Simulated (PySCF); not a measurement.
# From one method to the next for LiAt

What do other methods print for LiAt?

Program: PySCF 2.14.0. Level of theory: method and basis as typed in the scripts. These are calculated values, not measurements.

5 further runs of the same task are left out: 1 for a known fault of the program, 4 that didn't finish.

## (1) Starting geometry

LiAt: 2 atoms, charge 0, spin multiplicity 1.

Bond lengths: Li1–At2 2.520 Å.

## (2) Base script

input.py

```python
from pyscf import gto, dft
from pyscf.geomopt.geometric_solver import optimize

mol = gto.M(
    atom='Li 0 0 0; At 0 0 2.52',
    basis='def2-svpd',
    ecp={'At': 'def2-svpd'},
    charge=0,
    spin=0,
    verbose=4,
)
mf = dft.RKS(mol, xc='pw91')
mf.kernel()
g = mf.nuc_grad_method()
g.grid_response = True
mol_eq = optimize(g.as_scanner(), maxsteps=30)
print('optimised geometry (angstrom)')
print(mol_eq.tostring('raw'))
print('orbital energies (hartree):', mf.mo_energy[..., max(0, mol.nelec[1]-3):mol.nelec[0]+3].round(4))
```

Command:

```bash
> OMP_NUM_THREADS=1 python input.py
```

The log of the run:

```text
PySCF version 2.14.0

[INPUT] verbose = 4
[INPUT] num. atoms = 2
[INPUT] num. electrons = 28
[INPUT] charge = 0
[INPUT] spin (= nelec alpha-beta = 2S) = 0
[INPUT] symmetry False subgroup None
[INPUT] Mole.unit = angstrom
[INPUT] Symbol           X                Y                Z      unit          X                Y                Z       unit  Magmom
[INPUT]  1 Li     0.000000000000   0.000000000000   0.000000000000 AA    0.000000000000   0.000000000000   0.000000000000 Bohr   0.0
[INPUT]  2 At     0.000000000000   0.000000000000   2.520000000000 AA    0.000000000000   0.000000000000   4.762109833904 Bohr   0.0

nuclear repulsion = 15.7493217535714
number of shells = 19
number of NR pGTOs = 89
number of NR cGTOs = 47
basis = def2-svpd
ecp = {'At': 'def2-svpd'}

******** <class 'pyscf.dft.rks.RKS'> ********
method = RKS
initial guess = minao
damping factor = 0
level_shift factor = 0
DIIS = <class 'pyscf.scf.diis.CDIIS'>
diis_start_cycle = 1
diis_space = 8
diis_damp = 0
SCF conv_tol = 1e-09
SCF conv_tol_grad = None
SCF max_cycles = 50
direct_scf = True
direct_scf_tol = 1e-13
XC library pyscf.dft.libxc version 7.0.0
    S. Lehtola, C. Steigemann, M. J.T. Oliveira, and M. A.L. Marques.,  SoftwareX 7, 1–5 (2018)
XC functionals = pw91
    J. P. Perdew. In P. Ziesche and H. Eschrig, editors, Proceedings of the 75. WE-Heraeus-Seminar and 21st Annual International Symposium on Electronic Structure of Solids, 11. Berlin, 1991. Akademie Verlag.
    J. P. Perdew, J. A. Chevary, S. H. Vosko, K. A. Jackson, M. R. Pederson, D. J. Singh, and C. Fiolhais.,  Phys. Rev. B 46, 6671 (1992)
    J. P. Perdew, J. A. Chevary, S. H. Vosko, K. A. Jackson, M. R. Pederson, D. J. Singh, and C. Fiolhais.,  Phys. Rev. B 48, 4978 (1993)
    J. P. Perdew. In P. Ziesche and H. Eschrig, editors, Proceedings of the 75. WE-Heraeus-Seminar and 21st Annual International Symposium on Electronic Structure of Solids, 11. Berlin, 1991. Akademie Verlag.
    J. P. Perdew, J. A. Chevary, S. H. Vosko, K. A. Jackson, M. R. Pederson, D. J. Singh, and C. Fiolhais.,  Phys. Rev. B 46, 6671 (1992)
    J. P. Perdew, J. A. Chevary, S. H. Vosko, K. A. Jackson, M. R. Pederson, D. J. Singh, and C. Fiolhais.,  Phys. Rev. B 48, 4978 (1993)
radial grids:
    Treutler-Ahlrichs [JCP 102, 346 (1995); DOI:10.1063/1.469408] (M4) radial grids

becke partition: Becke, JCP 88, 2547 (1988); DOI:10.1063/1.454033
pruning grids: <function nwchem_prune>
grids dens level: 3
symmetrized grids: False
atomic radii adjust function: <function treutler_atomic_radii_adjust>
small_rho_cutoff = 0
Set gradient conv threshold to 3.16228e-05
Initial guess from minao.
tot grids = 37736
init E= -237.924749306639
  HOMO = -1.13128750931556  LUMO = -0.515136425576879  gap/eV = 16.76632
cycle= 1 E= -268.7762813277  delta_E= -30.9  |g|= 2.46  |ddm|= 13.1
  HOMO = -0.0289544432130171  LUMO = 0.00901972796883221  gap/eV = 1.03333
cycle= 2 E= -265.1274176486  delta_E= 3.65  |g|= 3.22  |ddm|= 9.28
  HOMO = -0.42609916289899  LUMO = -0.117794744801305  gap/eV = 8.38939
cycle= 3 E= -269.992843760519  delta_E= -4.87  |g|= 0.56  |ddm|= 4.89
  HOMO = -0.170955618044082  LUMO = -0.0726834528542835  gap/eV = 2.67412
cycle= 4 E= -270.064644634478  delta_E= -0.0718  |g|= 0.496  |ddm|= 1.96
  HOMO = -0.172388454420431  LUMO = -0.0668463719773422  gap/eV = 2.87195
cycle= 5 E= -270.172675980212  delta_E= -0.108  |g|= 0.057  |ddm|= 0.73
  HOMO = -0.187085450779817  LUMO = -0.0858211202333345  gap/eV = 2.75554
cycle= 6 E= -270.173731581576  delta_E= -0.00106  |g|= 0.016  |ddm|= 0.141
  HOMO = -0.186781929646453  LUMO = -0.0858940905586492  gap/eV = 2.74530
cycle= 7 E= -270.173853473408  delta_E= -0.000122  |g|= 0.000826  |ddm|= 0.0254
  HOMO = -0.186935586615204  LUMO = -0.0859883125917253  gap/eV = 2.74692
cycle= 8 E= -270.173853794677  delta_E= -3.21e-07  |g|= 4.85e-05  |ddm|= 0.00224
  HOMO = -0.186933540008461  LUMO = -0.0860170115411343  gap/eV = 2.74608
cycle= 9 E= -270.173853796324  delta_E= -1.65e-09  |g|= 9.49e-06  |ddm|= 0.000171
  HOMO = -0.186935488283947  LUMO = -0.0860184857058099  gap/eV = 2.74609
cycle= 10 E= -270.173853796376  delta_E= -5.17e-11  |g|= 1.09e-06  |ddm|= 2.96e-05
  HOMO = -0.18693499116673  LUMO = -0.0860186725792138  gap/eV = 2.74607
Extra cycle  E= -270.173853796375  delta_E= 5.12e-13  |g|= 1.84e-06  |ddm|= 5.83e-06
converged SCF energy = -270.173853796375
Create scanner for <class 'pyscf.grad.rks.Gradients'>
Create scanner for <class 'pyscf.dft.rks.RKS'>
input.py

Current date and time:

#|     Arguments passed to driver run_optimizer():      |#
logIni                    <dir>
maxiter                   30
----------------------------------------------------------
Custom engine selected.
Bonds will be generated from interatomic distances less than 1.20 times sum of covalent radii
6 internal coordinates being used (instead of 6 Cartesians)
Internal coordinate system (atoms numbered from 1):
Distance 1-2
Translation-X 1-2
Translation-Y 1-2
Translation-Z 1-2
Rotation-A 1-2
Rotation-B 1-2
Rotation-C 1-2
> ===== Optimization Info: ====
> Job type: Energy minimization
> Maximum number of optimization cycles: 30
> Initial / maximum trust radius (Angstrom): 0.100 / 0.300
> Convergence Criteria:
> Will converge when all 5 criteria are reached:
>  |Delta-E| < 1.00e-06
>  RMS-Grad  < 3.00e-04
>  Max-Grad  < 4.50e-04
>  RMS-Disp  < 1.20e-03
>  Max-Disp  < 1.80e-03
> === End Optimization Info ===

Geometry optimization cycle 1
Cartesian coordinates (Angstrom)
 Atom        New coordinates             dX        dY        dZ
  Li   0.000000   0.000000   0.000000    0.000000  0.000000  0.000000
  At   0.000000   0.000000   2.520000    0.000000  0.000000  0.000000

WARN: Mole.unit (angstrom) is changed to Bohr

New geometry
   1 Li     0.000000000000   0.000000000000   0.000000000000 AA    0.000000000000   0.000000000000   0.000000000000 Bohr
   2 At     0.000000000000   0.000000000000   2.520000000000 AA    0.000000000000   0.000000000000   4.762109833904 Bohr

******** <class 'pyscf.scf.hf.RKS_Scanner'> ********
method = RKS_Scanner
initial guess = minao
damping factor = 0
level_shift factor = 0
DIIS = <class 'pyscf.scf.diis.CDIIS'>
diis_start_cycle = 1
diis_space = 8
diis_damp = 0
SCF conv_tol = 1e-09
SCF conv_tol_grad = None
SCF max_cycles = 50
direct_scf = True
direct_scf_tol = 1e-13
XC library pyscf.dft.libxc version 7.0.0
    S. Lehtola, C. Steigemann, M. J.T. Oliveira, and M. A.L. Marques.,  SoftwareX 7, 1–5 (2018)
XC functionals = pw91
    J. P. Perdew. In P. Ziesche and H. Eschrig, editors, Proceedings of the 75. WE-Heraeus-Seminar and 21st Annual International Symposium on Electronic Structure of Solids, 11. Berlin, 1991. Akademie Verlag.
    J. P. Perdew, J. A. Chevary, S. H. Vosko, K. A. Jackson, M. R. Pederson, D. J. Singh, and C. Fiolhais.,  Phys. Rev. B 46, 6671 (1992)
    J. P. Perdew, J. A. Chevary, S. H. Vosko, K. A. Jackson, M. R. Pederson, D. J. Singh, and C. Fiolhais.,  Phys. Rev. B 48, 4978 (1993)
    J. P. Perdew. In P. Ziesche and H. Eschrig, editors, Proceedings of the 75. WE-Heraeus-Seminar and 21st Annual International Symposium on Electronic Structure of Solids, 11. Berlin, 1991. Akademie Verlag.
    J. P. Perdew, J. A. Chevary, S. H. Vosko, K. A. Jackson, M. R. Pederson, D. J. Singh, and C. Fiolhais.,  Phys. Rev. B 46, 6671 (1992)
    J. P. Perdew, J. A. Chevary, S. H. Vosko, K. A. Jackson, M. R. Pederson, D. J. Singh, and C. Fiolhais.,  Phys. Rev. B 48, 4978 (1993)
radial grids:
    Treutler-Ahlrichs [JCP 102, 346 (1995); DOI:10.1063/1.469408] (M4) radial grids

becke partition: Becke, JCP 88, 2547 (1988); DOI:10.1063/1.454033
pruning grids: <function nwchem_prune>
grids dens level: 3
symmetrized grids: False
atomic radii adjust function: <function treutler_atomic_radii_adjust>
small_rho_cutoff = 0
Set gradient conv threshold to 3.16228e-05
tot grids = 37736
init E= -270.173853796375
  HOMO = -0.186935626257675  LUMO = -0.0860185314647444  gap/eV = 2.74609
cycle= 1 E= -270.173853796372  delta_E= 2.5e-12  |g|= 2.9e-06  |ddm|= 8.81e-06
  HOMO = -0.186934710985182  LUMO = -0.0860187827213688  gap/eV = 2.74606
Extra cycle  E= -270.173853796367  delta_E= 5e-12  |g|= 4.51e-06  |ddm|= 1.34e-05
converged SCF energy = -270.173853796367

******** <class 'pyscf.grad.rhf.Gradients_Scanner'> for <class 'pyscf.scf.hf.RKS_Scanner'> ********
unit = Eh/Bohr
grid_response = True
--------------- RKS_Scanner gradients ---------------
         x                y                z
0 Li    -0.0000000000     0.0000000000    -0.0030843636
1 At     0.0000000000    -0.0000000000     0.0030843636
----------------------------------------------
cycle 1: E = -270.173853796  dE = -270.174  norm(grad) = 0.00436195
Step    0 : Gradient = 3.084e-03/3.084e-03 (rms/max) Energy = -270.1738537964
Hessian Eigenvalues: 5.00000e-02 5.00000e-02 5.00000e-02 ... 5.00000e-02 5.00000e-02 5.09765e-02

Geometry optimization cycle 2
Cartesian coordinates (Angstrom)
 Atom        New coordinates             dX        dY        dZ
  Li   0.000000  -0.000000   0.016009    0.000000 -0.000000  0.016009
  At  -0.000000   0.000000   2.503991   -0.000000  0.000000 -0.016009
New geometry
   1 Li     0.000000000000  -0.000000000000   0.016009095962 AA    0.000000000000  -0.000000000000   0.030252806870 Bohr
   2 At    -0.000000000000   0.000000000000   2.503990904038 AA   -0.000000000000   0.000000000000   4.731857027034 Bohr

******** <class 'pyscf.scf.hf.RKS_Scanner'> ********
method = RKS_Scanner
initial guess = minao
damping factor = 0
level_shift factor = 0
DIIS = <class 'pyscf.scf.diis.CDIIS'>
diis_start_cycle = 1
diis_space = 8
diis_damp = 0
SCF conv_tol = 1e-09
SCF conv_tol_grad = None
SCF max_cycles = 50
direct_scf = True
direct_scf_tol = 1e-13
XC library pyscf.dft.libxc version 7.0.0
    S. Lehtola, C. Steigemann, M. J.T. Oliveira, and M. A.L. Marques.,  SoftwareX 7, 1–5 (2018)
XC functionals = pw91
    J. P. Perdew. In P. Ziesche and H. Eschrig, editors, Proceedings of the 75. WE-Heraeus-Seminar and 21st Annual International Symposium on Electronic Structure of Solids, 11. Berlin, 1991. Akademie Verlag.
    J. P. Perdew, J. A. Chevary, S. H. Vosko, K. A. Jackson, M. R. Pederson, D. J. Singh, and C. Fiolhais.,  Phys. Rev. B 46, 6671 (1992)
    J. P. Perdew, J. A. Chevary, S. H. Vosko, K. A. Jackson, M. R. Pederson, D. J. Singh, and C. Fiolhais.,  Phys. Rev. B 48, 4978 (1993)
    J. P. Perdew. In P. Ziesche and H. Eschrig, editors, Proceedings of the 75. WE-Heraeus-Seminar and 21st Annual International Symposium on Electronic Structure of Solids, 11. Berlin, 1991. Akademie Verlag.
    J. P. Perdew, J. A. Chevary, S. H. Vosko, K. A. Jackson, M. R. Pederson, D. J. Singh, and C. Fiolhais.,  Phys. Rev. B 46, 6671 (1992)
    J. P. Perdew, J. A. Chevary, S. H. Vosko, K. A. Jackson, M. R. Pederson, D. J. Singh, and C. Fiolhais.,  Phys. Rev. B 48, 4978 (1993)
radial grids:
    Treutler-Ahlrichs [JCP 102, 346 (1995); DOI:10.1063/1.469408] (M4) radial grids

becke partition: Becke, JCP 88, 2547 (1988); DOI:10.1063/1.454033
pruning grids: <function nwchem_prune>
grids dens level: 3
symmetrized grids: False
atomic radii adjust function: <function treutler_atomic_radii_adjust>
small_rho_cutoff = 0
Set gradient conv threshold to 3.16228e-05
tot grids = 37736
init E= -270.175626814739
  HOMO = -0.187027633663367  LUMO = -0.0844344175865412  gap/eV = 2.79170
cycle= 1 E= -270.173949567608  delta_E= 0.00168  |g|= 0.00155  |ddm|= 0.0276
  HOMO = -0.188028727432588  LUMO = -0.0853113537490504  gap/eV = 2.79508
cycle= 2 E= -270.173949237214  delta_E= 3.3e-07  |g|= 0.00173  |ddm|= 0.00552
  HOMO = -0.188072847066765  LUMO = -0.0851823056069776  gap/eV = 2.79979
cycle= 3 E= -270.1739505315  delta_E= -1.29e-06  |g|= 0.000292  |ddm|= 0.00286
  HOMO = -0.18798539869726  LUMO = -0.0851865930220868  gap/eV = 2.79730
cycle= 4 E= -270.173950573841  delta_E= -4.23e-08  |g|= 0.000114  |ddm|= 0.000828
  HOMO = -0.188002352021331  LUMO = -0.0851903961049283  gap/eV = 2.79766
cycle= 5 E= -270.173950578025  delta_E= -4.18e-09  |g|= 7.2e-06  |ddm|= 0.000225
  HOMO = -0.188002974501018  LUMO = -0.0851896666594589  gap/eV = 2.79769
cycle= 6 E= -270.173950578053  delta_E= -2.84e-11  |g|= 8.07e-07  |ddm|= 1.62e-05
  HOMO = -0.188002640238514  LUMO = -0.0851897632942666  gap/eV = 2.79768
Extra cycle  E= -270.173950578053  delta_E= 6.25e-13  |g|= 1.34e-06  |ddm|= 4.19e-06
converged SCF energy = -270.173950578053

******** <class 'pyscf.grad.rhf.Gradients_Scanner'> for <class 'pyscf.scf.hf.RKS_Scanner'> ********
unit = Eh/Bohr
grid_response = True
--------------- RKS_Scanner gradients ---------------
         x                y                z
0 Li    -0.0000000000     0.0000000000    -0.0000454579
1 At     0.0000000000    -0.0000000000     0.0000454579
----------------------------------------------
cycle 2: E = -270.173950578  dE = -9.67817e-05  norm(grad) = 6.42871e-05
Step    1 : Displace = 1.601e-02/1.601e-02 (rms/max) Trust = 1.000e-01 (=) Grad = 4.546e-05/4.546e-05 (rms/max) E (change) = -270.1739505781 (-9.678e-05) Quality = 1.037
Hessian Eigenvalues: 5.00000e-02 5.00000e-02 5.00000e-02 ... 5.00000e-02 5.00000e-02 5.02252e-02

Geometry optimization cycle 3
Cartesian coordinates (Angstrom)
 Atom        New coordinates             dX        dY        dZ
  Li   0.000000  -0.000000   0.016249    0.000000 -0.000000  0.000239
  At  -0.000000   0.000000   2.503751   -0.000000  0.000000 -0.000239
New geometry
   1 Li     0.000000000000  -0.000000000000   0.016248570113 AA    0.000000000000  -0.000000000000   0.030705347430 Bohr
   2 At    -0.000000000000   0.000000000000   2.503751429887 AA   -0.000000000000   0.000000000000   4.731404486474 Bohr

******** <class 'pyscf.scf.hf.RKS_Scanner'> ********
method = RKS_Scanner
initial guess = minao
damping factor = 0
level_shift factor = 0
DIIS = <class 'pyscf.scf.diis.CDIIS'>
diis_start_cycle = 1
diis_space = 8
diis_damp = 0
SCF conv_tol = 1e-09
SCF conv_tol_grad = None
SCF max_cycles = 50
direct_scf = True
direct_scf_tol = 1e-13
XC library pyscf.dft.libxc version 7.0.0
    S. Lehtola, C. Steigemann, M. J.T. Oliveira, and M. A.L. Marques.,  SoftwareX 7, 1–5 (2018)
XC functionals = pw91
    J. P. Perdew. In P. Ziesche and H. Eschrig, editors, Proceedings of the 75. WE-Heraeus-Seminar and 21st Annual International Symposium on Electronic Structure of Solids, 11. Berlin, 1991. Akademie Verlag.
    J. P. Perdew, J. A. Chevary, S. H. Vosko, K. A. Jackson, M. R. Pederson, D. J. Singh, and C. Fiolhais.,  Phys. Rev. B 46, 6671 (1992)
    J. P. Perdew, J. A. Chevary, S. H. Vosko, K. A. Jackson, M. R. Pederson, D. J. Singh, and C. Fiolhais.,  Phys. Rev. B 48, 4978 (1993)
    J. P. Perdew. In P. Ziesche and H. Eschrig, editors, Proceedings of the 75. WE-Heraeus-Seminar and 21st Annual International Symposium on Electronic Structure of Solids, 11. Berlin, 1991. Akademie Verlag.
    J. P. Perdew, J. A. Chevary, S. H. Vosko, K. A. Jackson, M. R. Pederson, D. J. Singh, and C. Fiolhais.,  Phys. Rev. B 46, 6671 (1992)
    J. P. Perdew, J. A. Chevary, S. H. Vosko, K. A. Jackson, M. R. Pederson, D. J. Singh, and C. Fiolhais.,  Phys. Rev. B 48, 4978 (1993)
radial grids:
    Treutler-Ahlrichs [JCP 102, 346 (1995); DOI:10.1063/1.469408] (M4) radial grids

becke partition: Becke, JCP 88, 2547 (1988); DOI:10.1063/1.454033
pruning grids: <function nwchem_prune>
grids dens level: 3
symmetrized grids: False
atomic radii adjust function: <function treutler_atomic_radii_adjust>
small_rho_cutoff = 0
Set gradient conv threshold to 3.16228e-05
tot grids = 37736
init E= -270.173976552065
  HOMO = -0.188004507427328  LUMO = -0.085165802611038  gap/eV = 2.79838
cycle= 1 E= -270.173950601511  delta_E= 2.6e-05  |g|= 2.49e-05  |ddm|= 0.00042
  HOMO = -0.18801881249077  LUMO = -0.0851794100045824  gap/eV = 2.79840
cycle= 2 E= -270.173950601392  delta_E= 1.19e-10  |g|= 2.89e-05  |ddm|= 8.86e-05
  HOMO = -0.188021438890151  LUMO = -0.0851750226061379  gap/eV = 2.79859
Extra cycle  E= -270.17395060095  delta_E= 4.42e-10  |g|= 4.19e-05  |ddm|= 0.000105
converged SCF energy = -270.17395060095

******** <class 'pyscf.grad.rhf.Gradients_Scanner'> for <class 'pyscf.scf.hf.RKS_Scanner'> ********
unit = Eh/Bohr
grid_response = True
--------------- RKS_Scanner gradients ---------------
         x                y                z
0 Li    -0.0000000000    -0.0000000000     0.0000021420
1 At     0.0000000000     0.0000000000    -0.0000021420
----------------------------------------------
cycle 3: E = -270.173950601  dE = -2.28969e-08  norm(grad) = 3.02921e-06
Step    2 : Displace = 2.395e-04/2.395e-04 (rms/max) Trust = 1.414e-01 (+) Grad = 2.142e-06/2.142e-06 (rms/max) E (change) = -270.1739506009 (-2.290e-08) Quality = 1.113
Hessian Eigenvalues: 5.00000e-02 5.00000e-02 5.00000e-02 ... 5.00000e-02 5.00000e-02 5.02252e-02
Converged! =D

    #| If this code has benefited your research, please support us by citing: |#
    #| Wang, L.-P.; Song, C.C. (2016) "Geometry optimization made simple with |#
    #| translation and rotation coordinates", J. Chem, Phys. 144, 214108.     |#
    #|                                     |#
optimised geometry (angstrom)
Li          0.00000000       -0.00000000        0.01624857
At         -0.00000000        0.00000000        2.50375143
orbital energies (hartree): [-0.217  -0.1869 -0.1869 -0.086  -0.0254 -0.0254]
```

Wall time 7.4 s (1 thread of Arm Neoverse V1, shared host); peak memory 0.3 GiB.

Base result: at the starting geometry E(SCF) = -270.173854 Eh, 10 cycles, optimised bond 2.488 Å in 3 steps; the optimisation lowers the energy by 0.003 eV.

Step by step:

| step | energy from step 1 (hartree) |
| --- | --- |
| 1 | 0.000000 |
| 2 | -0.000097 |
| 3 | -0.000097 |

The bond:

| bond | before (Å) | after (Å) | change (Å) |
| --- | --- | --- | --- |
| Li1–At2 | 2.520 | 2.488 | -0.032 |

[end of part 1 of 4]
